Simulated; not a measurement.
# Au: a two-dimensional strain map

The task, for Au: map the energy over biaxial and axial strain.

Computed with an electronic-structure code (DFT PBE, scalar-relativistic, plane waves, PAW, unless a step's input says otherwise).

## 1. Starting point

It takes space group Im-3m (No. 229, cubic). The conventional cell has a = 3.315 Å, b = 3.315 Å, c = 3.315 Å, α = 90.00°, β = 90.00°, γ = 90.00°. Au (site symmetry m-3m) has 8 Au at 2.87 Å as nearest neighbours.

Coordinates:

```cif
data_structure
_symmetry_space_group_name_H-M 'Im-3m'
_symmetry_Int_Tables_number 229
_cell_length_a 3.3145
_cell_length_b 3.3145
_cell_length_c 3.3145
_cell_angle_alpha 90.000
_cell_angle_beta 90.000
_cell_angle_gamma 90.000
_cell_volume 36.41
loop_
_atom_site_label
_atom_site_type_symbol
_atom_site_symmetry_multiplicity
_atom_site_Wyckoff_symbol
_atom_site_fract_x
_atom_site_fract_y
_atom_site_fract_z
_atom_site_occupancy
Au1 Au 2 a 0.00000 0.00000 0.00000 1
```

Source of the structure: the Materials Project (structure only).

## 2. Probe: one point at the start

Input file input.yaml:

```yaml
crystal:
  lattice:
    - [-1.657269, 1.657269, 1.657269]
    - [1.657269, -1.657269, 1.657269]
    - [1.657269, 1.657269, -1.657269]
  atoms:
    - { symbol: Au, position: [0.0, 0.0, 0.0] }
basis:
  ecutwfc: 420
kpoints:
  mp_grid: { grid: [8, 8, 8] }
hamiltonian:
  xc: pbe
scf:
  occupations: { method: gaussian, width: 0.1 }
output:
  forces: true
  stress: true
  eigenvalues: true
```

What it wrote, shortened:

```text
[...]
SCF converged after 6 iterations
Free energy (F): -13149.269055 eV
[...]
E sigma→0 (E₀):  -13149.265513 eV
Entropy (-TS):   -0.007084 eV (-7.084 meV/atom)
Fermi energy:    19.064946 eV
[...]
--- Forces (eV/Å), atoms counted from 1 ---
  atom   1  Au    -0.00000000     0.00000000     0.00000000
[...]
--- Stress (GPa, compression-positive) ---
       -1.447372       0.000000       0.000000
       -0.000000      -1.447372       0.000000
       -0.000000      -0.000000      -1.447372
  P = ⅓ Tr σ = -1.4474 GPa (-14.474 kbar)
--- Band table (eV; the first three rows and the last of 29) ---
  k-point 0: bands = ["-86.4022", "-37.7640", "-37.7640", "-37.7640", "9.6909", "14.3348", "14.3348", "14.3348", "16.0794", "16.0794", "35.3137", "35.3137", "35.3137", "42.0281"]
[...]
```

Wall time 0.48 s (1 thread of an Arm CPU, shared host); peak memory 0.24 GiB.

The cell is taken as given, not relaxed at this level.

## 3. The undisturbed cell

input.yaml: that of step 2 with these lines changed.

```diff
@@ -10,3 +10,3 @@
 kpoints:
-  mp_grid: { grid: [8, 8, 8] }
+  mp_grid: { grid: [20, 20, 20] }
 hamiltonian:
@@ -14,3 +14,3 @@
 scf:
-  occupations: { method: gaussian, width: 0.1 }
+  occupations: { method: gaussian, width: 0.15 }
 output:
```

What it wrote, shortened:

```text
Warning: RAYON_NUM_THREADS=1 ignored (pool sized by the plan → 1); use --threads N
[...]
Pseudopotentials: kind: paw
Pseudopotential: Au, paw, valence charge 19, recommended cutoff 420 eV (normal), Au.paw
Functional definition: PBE
[...]
Crystal: 1 atoms, lattice volume = 18.207 Å³
Basis set: ecut = 420 eV, 369 PW (Γ), exchange–correlation on 40×40×40 points (8 copies of the dense FFT grid, shifted against one another)
Bands: 14, of which v1, the nominal top of the filled ones, is band 10 counted from 1 (9 counted from 0)
Symmetry: 48 space group operations
Space group: Im-3m (ITA 229), of the structure as read, at distance tolerance 2.6e-5 Å
k-points: 256 of 8000
[...]
SCF iter   1: F=—  HF=-13149.308253 eV  |F-HF|=—  |Δ(HF+E_count)|=         —  Δρ=1.86e-3  dr2=1.13e-4  ethr=1.77e-3  ⟨swp⟩=4.4  Hψ=17453  notcnv=0
[...]
SCF iter   6: F=-13149.308727 eV  HF=-13149.308727 eV  |F-HF|=1.09e-11  |Δ(HF+E_count)|=  3.97e-10  Δρ=4.72e-7  dr2=1.33e-11  ethr=1.53e-12  ⟨swp⟩=2.2  Hψ=10667  notcnv=0
[...]
SCF converged after 6 iterations
Free energy (F): -13149.308727 eV
[...]
E sigma→0 (E₀):  -13149.307376 eV
Entropy (-TS):   -0.002701 eV (-2.701 meV/atom)
Fermi energy:    18.917235 eV
[...]
--- Forces (eV/Å), atoms counted from 1 ---
  atom   1  Au    -0.00000000     0.00000000     0.00000000
[...]
--- Stress (GPa, compression-positive) ---
       -1.485770       0.000000      -0.000000
       -0.000000      -1.485770       0.000000
       -0.000000      -0.000000      -1.485770
  P = ⅓ Tr σ = -1.4858 GPa (-14.858 kbar)
--- Band table (eV; the first three rows and the last of 256) ---
  k-point 0: bands = ["-86.3733", "-37.7379", "-37.7379", "-37.7379", "9.6925", "14.3515", "14.3515", "14.3515", "16.0953", "16.0953", "35.3130", "35.3130", "35.3130", "42.0336"]
[...]
```

It took 2.2 s on 1 thread of an Arm CPU, shared host; peak memory 0.32 GiB.

Reference values: F = -13149.3087 eV; pressure -1.49 GPa; largest force 0.000 eV/Å; gap on the mesh none (metal).

## 4. Setting up a two-dimensional strain map

The cell is strained by p along both x and y and by q along z, with fractional coordinates fixed.

## 5. p = -0.030, q = -0.030

input.yaml: that of step 3 with these lines changed.

```diff
@@ -2,5 +2,5 @@
   lattice:
-    - [-1.657269, 1.657269, 1.657269]
-    - [1.657269, -1.657269, 1.657269]
-    - [1.657269, 1.657269, -1.657269]
+    - [-1.60755093, 1.60755093, 1.60755093]
+    - [1.60755093, -1.60755093, 1.60755093]
+    - [1.60755093, 1.60755093, -1.60755093]
   atoms:
```

What it wrote, shortened:

```text
Warning: RAYON_NUM_THREADS=1 ignored (pool sized by the plan → 1); use --threads N
[...]
Pseudopotentials: kind: paw
Pseudopotential: Au, paw, valence charge 19, recommended cutoff 420 eV (normal), Au.paw
Functional definition: PBE
[...]
Crystal: 1 atoms, lattice volume = 16.617 Å³
Basis set: ecut = 420 eV, 321 PW (Γ), exchange–correlation on 40×40×40 points (8 copies of the dense FFT grid, shifted against one another)
Bands: 14, of which v1, the nominal top of the filled ones, is band 10 counted from 1 (9 counted from 0)
Symmetry: 48 space group operations
Space group: Im-3m (ITA 229), of the structure as read, at distance tolerance 2.6e-5 Å
k-points: 256 of 8000
[...]
SCF iter   1: F=—  HF=-13149.253270 eV  |F-HF|=—  |Δ(HF+E_count)|=         —  Δρ=1.82e-3  dr2=8.07e-5  ethr=1.77e-3  ⟨swp⟩=4.4  Hψ=17563  notcnv=0
[...]
SCF iter   6: F=-13149.253745 eV  HF=-13149.253745 eV  |F-HF|=6.24e-10  |Δ(HF+E_count)|=  7.91e-10  Δρ=2.22e-6  dr2=7.97e-10  ethr=1.76e-11  ⟨swp⟩=3.1  Hψ=10704  notcnv=0
[...]
SCF converged after 6 iterations
Free energy (F): -13149.253745 eV
[...]
E sigma→0 (E₀):  -13149.252712 eV
Entropy (-TS):   -0.002064 eV (-2.064 meV/atom)
Fermi energy:    21.382904 eV
[...]
--- Forces (eV/Å), atoms counted from 1 ---
  atom   1  Au     0.00000000     0.00000000     0.00000000
[...]
--- Stress (GPa, compression-positive) ---
       14.147047       0.000000       0.000000
       -0.000000      14.147047       0.000000
        0.000000      -0.000000      14.147047
  P = ⅓ Tr σ = 14.1470 GPa (141.470 kbar)
--- Band table (eV; the first three rows and the last of 256) ---
  k-point 0: bands = ["-84.2183", "-35.5550", "-35.5550", "-35.5550", "11.2258", "16.3350", "16.3350", "16.3350", "18.3559", "18.3559", "37.8119", "37.8119", "37.8119", "46.1644"]
[...]
```

Run time: 2.2 s. Hardware: 1 thread of an Arm CPU, shared host; peak memory 0.31 GiB.

## 6. p = -0.030, q = 0.000

input.yaml: that of step 5 with these lines changed.

```diff
@@ -2,5 +2,5 @@
   lattice:
-    - [-1.60755093, 1.60755093, 1.60755093]
-    - [1.60755093, -1.60755093, 1.60755093]
-    - [1.60755093, 1.60755093, -1.60755093]
+    - [-1.60755093, 1.60755093, 1.657269]
+    - [1.60755093, -1.60755093, 1.657269]
+    - [1.60755093, 1.60755093, -1.657269]
   atoms:
```

What it wrote, shortened:

```text
Warning: RAYON_NUM_THREADS=1 ignored (pool sized by the plan → 1); use --threads N
[...]
Pseudopotentials: kind: paw
Pseudopotential: Au, paw, valence charge 19, recommended cutoff 420 eV (normal), Au.paw
Functional definition: PBE
[...]
Crystal: 1 atoms, lattice volume = 17.131 Å³
Basis set: ecut = 420 eV, 337 PW (Γ), exchange–correlation on 40×40×40 points (8 copies of the dense FFT grid, shifted against one another)
Bands: 14, of which v1, the nominal top of the filled ones, is band 10 counted from 1 (9 counted from 0)
Symmetry: 16 space group operations
Space group: I4/mmm (ITA 139), of the structure as read, at distance tolerance 2.6e-5 Å
k-points: 641 of 8000
[...]
SCF iter   1: F=—  HF=-13149.288480 eV  |F-HF|=—  |Δ(HF+E_count)|=         —  Δρ=1.84e-3  dr2=8.83e-5  ethr=1.77e-3  ⟨swp⟩=4.4  Hψ=44072  notcnv=0
[...]
SCF iter   6: F=-13149.288957 eV  HF=-13149.288957 eV  |F-HF|=5.28e-11  |Δ(HF+E_count)|=   1.17e-9  Δρ=1.04e-6  dr2=9.31e-11  ethr=1.46e-11  ⟨swp⟩=2.4  Hψ=26909  notcnv=0
[...]
SCF converged after 6 iterations
Free energy (F): -13149.288957 eV
[...]
E sigma→0 (E₀):  -13149.287617 eV
Entropy (-TS):   -0.002680 eV (-2.680 meV/atom)
Fermi energy:    20.541595 eV
[...]
--- Forces (eV/Å), atoms counted from 1 ---
  atom   1  Au    -0.00000000     0.00000000     0.00000000
[...]
--- Stress (GPa, compression-positive) ---
        8.008076       0.000000      -0.000000
        0.000000       8.008076      -0.000000
        0.000000       0.000000       8.082873
  P = ⅓ Tr σ = 8.0330 GPa (80.330 kbar)
--- Band table (eV; the first three rows and the last of 641) ---
  k-point 0: bands = ["-84.9605", "-36.3079", "-36.3068", "-36.3068", "10.6967", "15.5948", "15.5948", "15.7894", "17.4574", "17.6837", "36.6189", "37.1378", "37.1378", "44.0622"]
[...]
```

It took 5.4 s on 1 thread of an Arm CPU, shared host; peak memory 0.4 GiB.

## 7. Point p = -0.030, q = 0.030

input.yaml: that of step 6 with these lines changed.

```diff
@@ -2,5 +2,5 @@
   lattice:
-    - [-1.60755093, 1.60755093, 1.657269]
-    - [1.60755093, -1.60755093, 1.657269]
-    - [1.60755093, 1.60755093, -1.657269]
+    - [-1.60755093, 1.60755093, 1.70698707]
+    - [1.60755093, -1.60755093, 1.70698707]
+    - [1.60755093, 1.60755093, -1.70698707]
   atoms:
```

What it wrote, shortened:

```text
[...]
SCF converged after 6 iterations
Free energy (F): -13149.306896 eV
[...]
E sigma→0 (E₀):  -13149.305179 eV
Entropy (-TS):   -0.003434 eV (-3.434 meV/atom)
Fermi energy:    19.749447 eV
[...]
--- Forces (eV/Å), atoms counted from 1 ---
  atom   1  Au     0.00000000     0.00000000    -0.00000000
[...]
--- Stress (GPa, compression-positive) ---
        2.908692      -0.000000       0.000000
       -0.000000       2.908692       0.000000
        0.000000       0.000000       3.276467
  P = ⅓ Tr σ = 3.0313 GPa (30.313 kbar)
--- Band table (eV; the first three rows and the last of 641) ---
  k-point 0: bands = ["-85.6562", "-37.0128", "-37.0119", "-37.0119", "10.2001", "14.9151", "14.9151", "15.2704", "16.6134", "17.0219", "35.5241", "36.4876", "36.4876", "42.1719"]
[...]
```

Wall time 5.6 s (1 thread of an Arm CPU, shared host); peak memory 0.4 GiB.

## 8. At p = 0.000, q = -0.030

input.yaml: that of step 7 with these lines changed.

```diff
@@ -2,5 +2,5 @@
   lattice:
-    - [-1.60755093, 1.60755093, 1.70698707]
-    - [1.60755093, -1.60755093, 1.70698707]
-    - [1.60755093, 1.60755093, -1.70698707]
+    - [-1.657269, 1.657269, 1.60755093]
+    - [1.657269, -1.657269, 1.60755093]
+    - [1.657269, 1.657269, -1.60755093]
   atoms:
```

What it wrote, shortened:

```text
[...]
SCF converged after 6 iterations
Free energy (F): -13149.306693 eV
[...]
E sigma→0 (E₀):  -13149.305252 eV
Entropy (-TS):   -0.002882 eV (-2.882 meV/atom)
Fermi energy:    19.726062 eV
[...]
--- Forces (eV/Å), atoms counted from 1 ---
  atom   1  Au     0.00000000     0.00000000     0.00000000
[...]
--- Stress (GPa, compression-positive) ---
        2.882142       0.000000      -0.000000
        0.000000       2.882142      -0.000000
        0.000000       0.000000       2.803780
  P = ⅓ Tr σ = 2.8560 GPa (28.560 kbar)
--- Band table (eV; the first three rows and the last of 641) ---
  k-point 0: bands = ["-85.6788", "-37.0350", "-37.0350", "-37.0343", "10.1857", "14.8692", "15.0628", "15.0628", "16.7033", "16.9316", "35.9483", "35.9483", "36.4955", "43.0591"]
[...]
```

Wall time 5.5 s (1 thread of an Arm CPU, shared host); peak memory 0.4 GiB.

## 9. p = 0.000, q = 0.030

input.yaml: that of step 8 with these lines changed.

```diff
@@ -2,5 +2,5 @@
   lattice:
-    - [-1.657269, 1.657269, 1.60755093]
-    - [1.657269, -1.657269, 1.60755093]
-    - [1.657269, 1.657269, -1.60755093]
+    - [-1.657269, 1.657269, 1.70698707]
+    - [1.657269, -1.657269, 1.70698707]
+    - [1.657269, 1.657269, -1.70698707]
   atoms:
```

What it wrote, shortened:

```text
[...]
SCF converged after 6 iterations
Free energy (F): -13149.297690 eV
[...]
E sigma→0 (E₀):  -13149.295792 eV
Entropy (-TS):   -0.003796 eV (-3.796 meV/atom)
Fermi energy:    18.172676 eV
[...]
--- Forces (eV/Å), atoms counted from 1 ---
  atom   1  Au    -0.00000000     0.00000000     0.00000000
[...]
--- Stress (GPa, compression-positive) ---
       -4.998446       0.000000       0.000000
        0.000000      -4.998446       0.000000
        0.000000       0.000000      -4.794029
  P = ⅓ Tr σ = -4.9303 GPa (-49.303 kbar)
--- Band table (eV; the first three rows and the last of 641) ---
  k-point 0: bands = ["-87.0237", "-38.3968", "-38.3960", "-38.3960", "9.2296", "13.6985", "13.6985", "13.8607", "15.3100", "15.4958", "34.2279", "34.6978", "34.6978", "40.2127"]
[...]
```

It took 5.6 s on 1 thread of an Arm CPU, shared host; peak memory 0.41 GiB.

## 10. At p = 0.030, q = -0.030

input.yaml: that of step 9 with these lines changed.

```diff
@@ -2,5 +2,5 @@
   lattice:
-    - [-1.657269, 1.657269, 1.70698707]
-    - [1.657269, -1.657269, 1.70698707]
-    - [1.657269, 1.657269, -1.70698707]
+    - [-1.70698707, 1.70698707, 1.60755093]
+    - [1.70698707, -1.70698707, 1.60755093]
+    - [1.70698707, 1.70698707, -1.60755093]
   atoms:
```

What it wrote, shortened:

```text
Warning: RAYON_NUM_THREADS=1 ignored (pool sized by the plan → 1); use --threads N
[...]
Pseudopotentials: kind: paw
Pseudopotential: Au, paw, valence charge 19, recommended cutoff 420 eV (normal), Au.paw
Functional definition: PBE
[...]
Crystal: 1 atoms, lattice volume = 18.736 Å³
Basis set: ecut = 420 eV, 357 PW (Γ), exchange–correlation on 40×40×40 points (8 copies of the dense FFT grid, shifted against one another)
Bands: 14, of which v1, the nominal top of the filled ones, is band 10 counted from 1 (9 counted from 0)
Symmetry: 16 space group operations
Space group: I4/mmm (ITA 139), of the structure as read, at distance tolerance 2.7e-5 Å
k-points: 641 of 8000
[...]
SCF iter   1: F=—  HF=-13149.298743 eV  |F-HF|=—  |Δ(HF+E_count)|=         —  Δρ=1.79e-3  dr2=1.16e-4  ethr=1.77e-3  ⟨swp⟩=4.6  Hψ=44245  notcnv=0
[...]
SCF iter   6: F=-13149.299199 eV  HF=-13149.299199 eV  |F-HF|=0.00e0  |Δ(HF+E_count)|=  5.53e-10  Δρ=9.98e-7  dr2=1.51e-10  ethr=1.44e-11  ⟨swp⟩=2.6  Hψ=30197  notcnv=0
[...]
SCF converged after 6 iterations
Free energy (F): -13149.299199 eV
[...]
E sigma→0 (E₀):  -13149.297117 eV
Entropy (-TS):   -0.004163 eV (-4.163 meV/atom)
Fermi energy:    18.209863 eV
[...]
--- Forces (eV/Å), atoms counted from 1 ---
  atom   1  Au    -0.00000000    -0.00000000     0.00000000
[...]
--- Stress (GPa, compression-positive) ---
       -4.554841       0.000000      -0.000000
        0.000000      -4.554841      -0.000000
       -0.000000      -0.000000      -5.253739
  P = ⅓ Tr σ = -4.7878 GPa (-47.878 kbar)
--- Band table (eV; the first three rows and the last of 641) ---
  k-point 0: bands = ["-87.0036", "-38.3768", "-38.3756", "-38.3756", "9.2426", "13.5510", "13.9021", "13.9021", "15.1945", "15.6110", "34.2055", "34.2055", "35.2900", "40.3003"]
[...]
```

Wall time 6.3 s (1 thread of an Arm CPU, shared host); peak memory 0.41 GiB.

## 11. At p = 0.030, q = 0.000

input.yaml: that of step 10 with these lines changed.

```diff
@@ -2,5 +2,5 @@
   lattice:
-    - [-1.70698707, 1.70698707, 1.60755093]
-    - [1.70698707, -1.70698707, 1.60755093]
-    - [1.70698707, 1.70698707, -1.60755093]
+    - [-1.70698707, 1.70698707, 1.657269]
+    - [1.70698707, -1.70698707, 1.657269]
+    - [1.70698707, 1.70698707, -1.657269]
   atoms:
```

What it wrote, shortened:

```text
[...]
SCF converged after 6 iterations
Free energy (F): -13149.275184 eV
[...]
E sigma→0 (E₀):  -13149.272953 eV
Entropy (-TS):   -0.004461 eV (-4.461 meV/atom)
Fermi energy:    17.452907 eV
[...]
--- Forces (eV/Å), atoms counted from 1 ---
  atom   1  Au     0.00000000     0.00000000     0.00000000
[...]
--- Stress (GPa, compression-positive) ---
       -7.696511       0.000000       0.000000
        0.000000      -7.696511       0.000000
        0.000000       0.000000      -7.905462
  P = ⅓ Tr σ = -7.7662 GPa (-77.662 kbar)
--- Band table (eV; the first three rows and the last of 641) ---
  k-point 0: bands = ["-87.6530", "-39.0333", "-39.0333", "-39.0328", "8.7823", "13.0589", "13.2203", "13.2203", "14.6447", "14.8321", "33.6156", "33.6156", "34.1174", "39.2837"]
[...]
```

Wall time 6.4 s (1 thread of an Arm CPU, shared host); peak memory 0.41 GiB.

## 12. At p = 0.030, q = 0.030

input.yaml: that of step 11 with these lines changed.

```diff
@@ -2,5 +2,5 @@
   lattice:
-    - [-1.70698707, 1.70698707, 1.657269]
-    - [1.70698707, -1.70698707, 1.657269]
-    - [1.70698707, 1.70698707, -1.657269]
+    - [-1.70698707, 1.70698707, 1.70698707]
+    - [1.70698707, -1.70698707, 1.70698707]
+    - [1.70698707, 1.70698707, -1.70698707]
   atoms:
```

What it wrote, shortened:

```text
Warning: RAYON_NUM_THREADS=1 ignored (pool sized by the plan → 1); use --threads N
[...]
Pseudopotentials: kind: paw
Pseudopotential: Au, paw, valence charge 19, recommended cutoff 420 eV (normal), Au.paw
Functional definition: PBE
[...]
Crystal: 1 atoms, lattice volume = 19.895 Å³
Basis set: ecut = 420 eV, 381 PW (Γ), exchange–correlation on 40×40×40 points (8 copies of the dense FFT grid, shifted against one another)
Bands: 14, of which v1, the nominal top of the filled ones, is band 10 counted from 1 (9 counted from 0)
Symmetry: 48 space group operations
Space group: Im-3m (ITA 229), of the structure as read, at distance tolerance 2.7e-5 Å
k-points: 256 of 8000
[...]
SCF iter   1: F=—  HF=-13149.242095 eV  |F-HF|=—  |Δ(HF+E_count)|=         —  Δρ=1.65e-3  dr2=1.05e-4  ethr=1.77e-3  ⟨swp⟩=4.6  Hψ=17716  notcnv=0
[...]
SCF iter   6: F=-13149.242532 eV  HF=-13149.242532 eV  |F-HF|=1.27e-11  |Δ(HF+E_count)|=   1.90e-9  Δρ=7.75e-7  dr2=6.38e-11  ethr=8.43e-12  ⟨swp⟩=2.8  Hψ=11394  notcnv=0
[...]
SCF converged after 6 iterations
Free energy (F): -13149.242532 eV
[...]
E sigma→0 (E₀):  -13149.240264 eV
Entropy (-TS):   -0.004536 eV (-4.536 meV/atom)
Fermi energy:    16.749920 eV
[...]
--- Forces (eV/Å), atoms counted from 1 ---
  atom   1  Au    -0.00000000     0.00000000     0.00000000
[...]
--- Stress (GPa, compression-positive) ---
      -10.065043      -0.000000       0.000000
       -0.000000     -10.065043      -0.000000
       -0.000000       0.000000     -10.065043
  P = ⅓ Tr σ = -10.0650 GPa (-100.650 kbar)
--- Band table (eV; the first three rows and the last of 256) ---
  k-point 0: bands = ["-88.2612", "-39.6485", "-39.6485", "-39.6485", "8.3502", "12.5938", "12.5938", "12.5938", "14.1008", "14.1008", "33.0418", "33.0418", "33.0418", "38.3325"]
[...]
```

Wall time 2.8 s (1 thread of an Arm CPU, shared host); peak memory 0.32 GiB.

## 13. Point p = -0.030, q = -0.015

input.yaml: that of step 12 with these lines changed.

```diff
@@ -2,5 +2,5 @@
   lattice:
-    - [-1.70698707, 1.70698707, 1.70698707]
-    - [1.70698707, -1.70698707, 1.70698707]
-    - [1.70698707, 1.70698707, -1.70698707]
+    - [-1.60755093, 1.60755093, 1.632409965]
+    - [1.60755093, -1.60755093, 1.632409965]
+    - [1.60755093, 1.60755093, -1.632409965]
   atoms:
```

What it wrote, shortened:

```text
[...]
SCF converged after 6 iterations
Free energy (F): -13149.273775 eV
[...]
E sigma→0 (E₀):  -13149.272628 eV
Entropy (-TS):   -0.002294 eV (-2.294 meV/atom)
Fermi energy:    20.955875 eV
[...]
--- Forces (eV/Å), atoms counted from 1 ---
  atom   1  Au     0.00000000     0.00000000    -0.00000000
[...]
--- Stress (GPa, compression-positive) ---
       10.958798       0.000000       0.000000
        0.000000      10.958798       0.000000
        0.000000      -0.000000      10.901204
  P = ⅓ Tr σ = 10.9396 GPa (109.396 kbar)
--- Band table (eV; the first three rows and the last of 641) ---
  k-point 0: bands = ["-84.5953", "-35.9377", "-35.9368", "-35.9368", "10.9570", "15.9569", "15.9569", "16.0589", "17.8997", "18.0188", "37.2025", "37.4715", "37.4715", "45.0856"]
[...]
```

Wall time 5.6 s (1 thread of an Arm CPU, shared host); peak memory 0.4 GiB.

## 14. p = -0.030, q = 0.015

input.yaml: that of step 13 with these lines changed.

```diff
@@ -2,5 +2,5 @@
   lattice:
-    - [-1.60755093, 1.60755093, 1.632409965]
-    - [1.60755093, -1.60755093, 1.632409965]
-    - [1.60755093, 1.60755093, -1.632409965]
+    - [-1.60755093, 1.60755093, 1.682128035]
+    - [1.60755093, -1.60755093, 1.682128035]
+    - [1.60755093, 1.60755093, -1.682128035]
   atoms:
```

What it wrote, shortened:

```text
Warning: RAYON_NUM_THREADS=1 ignored (pool sized by the plan → 1); use --threads N
[...]
Pseudopotentials: kind: paw
Pseudopotential: Au, paw, valence charge 19, recommended cutoff 420 eV (normal), Au.paw
Functional definition: PBE
[...]
Crystal: 1 atoms, lattice volume = 17.388 Å³
Basis set: ecut = 420 eV, 337 PW (Γ), exchange–correlation on 40×40×40 points (8 copies of the dense FFT grid, shifted against one another)
Bands: 14, of which v1, the nominal top of the filled ones, is band 10 counted from 1 (9 counted from 0)
Symmetry: 16 space group operations
Space group: I4/mmm (ITA 139), of the structure as read, at distance tolerance 2.6e-5 Å
k-points: 641 of 8000
[...]
SCF iter   1: F=—  HF=-13149.299373 eV  |F-HF|=—  |Δ(HF+E_count)|=         —  Δρ=1.84e-3  dr2=9.30e-5  ethr=1.77e-3  ⟨swp⟩=4.4  Hψ=44082  notcnv=0
[...]
SCF iter   6: F=-13149.299849 eV  HF=-13149.299849 eV  |F-HF|=4.18e-11  |Δ(HF+E_count)|=   1.33e-9  Δρ=9.97e-7  dr2=8.90e-11  ethr=7.77e-12  ⟨swp⟩=2.6  Hψ=26673  notcnv=0
[...]
SCF converged after 6 iterations
Free energy (F): -13149.299849 eV
[...]
E sigma→0 (E₀):  -13149.298296 eV
Entropy (-TS):   -0.003107 eV (-3.107 meV/atom)
Fermi energy:    20.139675 eV
[...]
--- Forces (eV/Å), atoms counted from 1 ---
  atom   1  Au    -0.00000000    -0.00000000     0.00000000
[...]
--- Stress (GPa, compression-positive) ---
        5.336906       0.000000       0.000000
        0.000000       5.336906       0.000000
        0.000000       0.000000       5.547782
  P = ⅓ Tr σ = 5.4072 GPa (54.072 kbar)
--- Band table (eV; the first three rows and the last of 641) ---
  k-point 0: bands = ["-85.3139", "-36.6660", "-36.6650", "-36.6650", "10.4445", "15.2478", "15.2478", "15.5267", "17.0288", "17.3514", "36.0599", "36.8101", "36.8101", "43.0922"]
[...]
```

Run time: 5.4 s. Hardware: 1 thread of an Arm CPU, shared host; peak memory 0.4 GiB.

(Part 1 of 2 ends here.)
